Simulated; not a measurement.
Molecular dynamics of Ca4Mg3C8O24, charge -2

The input (input.yaml):

```yaml
crystal:
  lattice:
    - [-4.8069, -2.775265, 5.334]
    - [4.8069, -2.775265, 5.334]
    - [0.0, 5.55053, 5.334]
  atoms:
    - { symbol: Ca, position: [-0.00305414, 0.00297804, 0.00294355] }
    - { symbol: Mg, position: [0.48100622, 0.51612485, 0.51427347] }
    - { symbol: C, position: [0.25391466, 0.23971231, 0.24155699] }
    - { symbol: C, position: [0.74120946, 0.7521822, 0.74853571] }
    - { symbol: O, position: [0.6166492, 0.37580052, 0.71245505] }
    - { symbol: O, position: [0.71447531, 0.61126177, 0.37645434] }
    - { symbol: O, position: [0.37376805, 0.73408139, 0.61573616] }
    - { symbol: O, position: [0.39861689, 0.64091877, 0.26533617] }
    - { symbol: O, position: [0.26057297, 0.36263355, 0.60529552] }
    - { symbol: O, position: [0.60662198, 0.29003723, 0.37578934] }
    - { symbol: Ca, position: [0.52140599, 0.46297905, 0.0067483] }
    - { symbol: Mg, position: [0.0049465, -0.03184488, 0.49040301] }
    - { symbol: C, position: [0.74754533, 0.73633541, 0.24769755] }
    - { symbol: C, position: [0.25037193, 0.24804298, 0.75483151] }
    - { symbol: O, position: [0.12820075, 0.90457017, 0.74006684] }
    - { symbol: O, position: [0.22976376, 0.11991907, 0.38575396] }
    - { symbol: O, position: [0.88180233, 0.2430351, 0.61093492] }
    - { symbol: O, position: [0.87059222, 0.10565264, 0.2944052] }
    - { symbol: O, position: [0.76736489, 0.88546785, 0.62377884] }
    - { symbol: O, position: [0.1094317, 0.76199805, 0.39029692] }
    - { symbol: Ca, position: [0.49449272, 0.01932467, 0.50327244] }
    - { symbol: Mg, position: [0.00555039, 0.52198837, -0.02151581] }
    - { symbol: C, position: [0.75193087, 0.25201055, 0.74145444] }
    - { symbol: C, position: [0.25529984, 0.75755396, 0.2558431] }
    - { symbol: O, position: [0.13466409, 0.39656744, 0.22119685] }
    - { symbol: O, position: [0.22808215, 0.62981784, 0.88747637] }
    - { symbol: O, position: [0.88890903, 0.71101261, 0.1247374] }
    - { symbol: O, position: [0.85966444, 0.60204839, 0.77518385] }
    - { symbol: O, position: [0.7940485, 0.37740315, 0.11499795] }
    - { symbol: O, position: [0.12031537, 0.26996166, 0.88300242] }
    - { symbol: Ca, position: [-0.00082684, 0.49623415, 0.48328546] }
    - { symbol: C, position: [0.25028704, 0.76220028, 0.74805346] }
    - { symbol: C, position: [0.75541157, 0.26057144, 0.26446275] }
    - { symbol: O, position: [0.64545973, 0.89326063, 0.24212339] }
    - { symbol: O, position: [0.74509297, 0.15490379, 0.9013887] }
    - { symbol: O, position: [0.40401791, 0.21059935, 0.13321767] }
    - { symbol: O, position: [0.37229122, 0.10884051, 0.77549518] }
    - { symbol: O, position: [0.24217478, 0.89387438, 0.12150121] }
    - { symbol: O, position: [0.58574064, 0.74665162, 0.85652343] }
total_charge: -2
basis:
  ecutwfc: 420.0
kpoints:
  mp_grid: { grid: [1, 1, 1] }
hamiltonian:
  xc: lda
scf:
  occupations: { method: fermi_dirac, width: 0.05 }
  lower_state_search: "off"
md:
  timestep: 1
  n_steps: 320
  ensemble: nvt_nose_hoover
  temperature: 800.0
  initial_velocities: maxwell_boltzmann
  seed: 713482
  nose_hoover: { tau: 200.0, chain_length: 5 }
```

Command:

```bash
$ dft run input.yaml --threads 1 --pin off --max-ram 3072MiB --backend cpu --events-out ev --progress --plain --runs-dir out
```

It goes on from the last frame of an earlier run, with new velocities.

Output, in part (step lines):

```
md step     0: t =     0.00 fs  T =   800.0 K  F+E_penalty+E_count = -28073.25310012 eV  E_kin = 3.929504 eV  conserved = -28069.32359616 eV  (11 SCF iters)
md step     1: t =     1.00 fs  T =   830.0 K  F+E_penalty+E_count = -28073.40247670 eV  E_kin = 4.076643 eV  conserved = -28069.32583245 eV  (9 SCF iters)
md step     2: t =     2.00 fs  T =   842.4 K  F+E_penalty+E_count = -28073.46508509 eV  E_kin = 4.137871 eV  conserved = -28069.32720507 eV  (9 SCF iters)
md step     3: t =     3.00 fs  T =   833.7 K  F+E_penalty+E_count = -28073.42246503 eV  E_kin = 4.095241 eV  conserved = -28069.32719615 eV  (9 SCF iters)
md step     4: t =     4.00 fs  T =   804.8 K  F+E_penalty+E_count = -28073.27851964 eV  E_kin = 3.953072 eV  conserved = -28069.32539403 eV  (9 SCF iters)
md step     5: t =     5.00 fs  T =   762.1 K  F+E_penalty+E_count = -28073.06524516 eV  E_kin = 3.743307 eV  conserved = -28069.32185916 eV  (5 SCF iters)
md step     6: t =     6.00 fs  T =   717.2 K  F+E_penalty+E_count = -28072.84042105 eV  E_kin = 3.522688 eV  conserved = -28069.31763914 eV  (5 SCF iters)
md step     7: t =     7.00 fs  T =   683.1 K  F+E_penalty+E_count = -28072.67037465 eV  E_kin = 3.355546 eV  conserved = -28069.31473784 eV  (4 SCF iters)
[... lines left out ...]
```

The steps, from the saved trajectory:

```
time (fs)  T (K)  potential energy less start (eV)  conserved less start (meV/atom)
      0.0    800                             0.000                             0.00
     10.0    687                             0.558                             0.02
     20.0    571                             1.135                             0.17
     30.0    687                             0.568                             0.15
     40.0    571                             1.154                             0.27
     50.0    649                             0.779                             0.21
     60.0    619                             0.944                             0.28
     70.0    638                             0.866                             0.19
     80.0    638                             0.885                             0.15
     90.0    534                             1.414                             0.16
    100.0    705                             0.592                            -0.10
    110.0    667                             0.818                             0.09
    120.0    780                             0.299                             0.10
    130.0    751                             0.492                             0.22
    140.0    660                             0.978                             0.18
    150.0    742                             0.610                            -0.06
    160.0    672                             0.999                             0.07
    170.0    696                             0.926                            -0.04
    180.0    729                             0.816                             0.00
    190.0    799                             0.529                            -0.04
    200.0    783                             0.673                            -0.07
    210.0    694                             1.175                             0.14
    220.0    659                             1.407                             0.12
    230.0    658                             1.475                             0.21
    240.0    690                             1.389                             0.34
    250.0    770                             1.062                             0.23
    260.0    803                             0.974                             0.21
    270.0    827                             0.918                             0.17
    280.0    733                             1.442                             0.25
    290.0    865                             0.840                            -0.07
    300.0    817                             1.127                             0.08
    310.0    672                             1.895                             0.38
    320.0    710                             1.755                             0.36
```

All steps were run. The conserved energy stayed within 0.43 meV per atom of its start (net change 0.36 meV per atom), so the integration is sound. A run of 0.32 ps of so small a system gives no equilibrium averages. Limits of this set-up: coarse k mesh, charged cell in a uniform background, uncorrected.

Mean squared displacements from the first frame to the last, about the centre of mass: Ca 0.10 Å², Mg 0.09 Å², C 0.05 Å², O 0.10 Å².

Last frame:

```xyz
39
Lattice="-4.8069 -2.7753 5.3340 4.8069 -2.7753 5.3340 0.0000 5.5505 5.3340" Properties=species:S:1:pos:R:3
Ca 0.022 -0.233 0.357
Mg 0.064 -0.013 7.847
C -0.121 -0.004 4.048
C -0.132 0.149 12.178
O -0.991 1.140 8.982
O -0.333 -1.425 9.350
O 1.917 0.457 9.153
O 1.086 -1.249 6.742
O 0.542 1.496 6.609
O -1.605 -0.219 6.517
Ca -0.163 -2.823 5.189
Mg -0.018 2.658 2.795
C 0.165 -2.676 9.174
C 0.073 2.805 6.551
O 3.898 1.348 9.152
O -0.592 1.254 4.162
O -3.128 0.177 9.211
O -3.600 -0.834 6.651
O 0.526 -0.978 12.233
O 3.117 -0.507 6.813
Ca -2.653 1.438 5.372
Mg 2.387 -1.403 2.688
C -2.335 1.212 9.218
C 2.401 -1.493 6.636
O 1.208 -0.043 3.904
O 2.123 2.703 9.422
O -0.797 -3.603 9.095
O -1.438 -0.050 12.132
O -2.066 -2.430 6.869
O 0.850 3.696 6.756
Ca 2.498 1.200 5.360
C 2.659 1.456 9.305
C -2.409 -1.155 6.678
O 1.376 -2.859 9.083
O -2.808 2.293 9.629
O -0.870 -0.885 4.134
O -1.170 3.047 6.267
O 2.765 -2.693 6.502
O 0.462 1.213 12.141
```

The run took 21 min on 1 thread of Arm Neoverse V1, with other jobs on the host, peak memory 0.51 GiB.
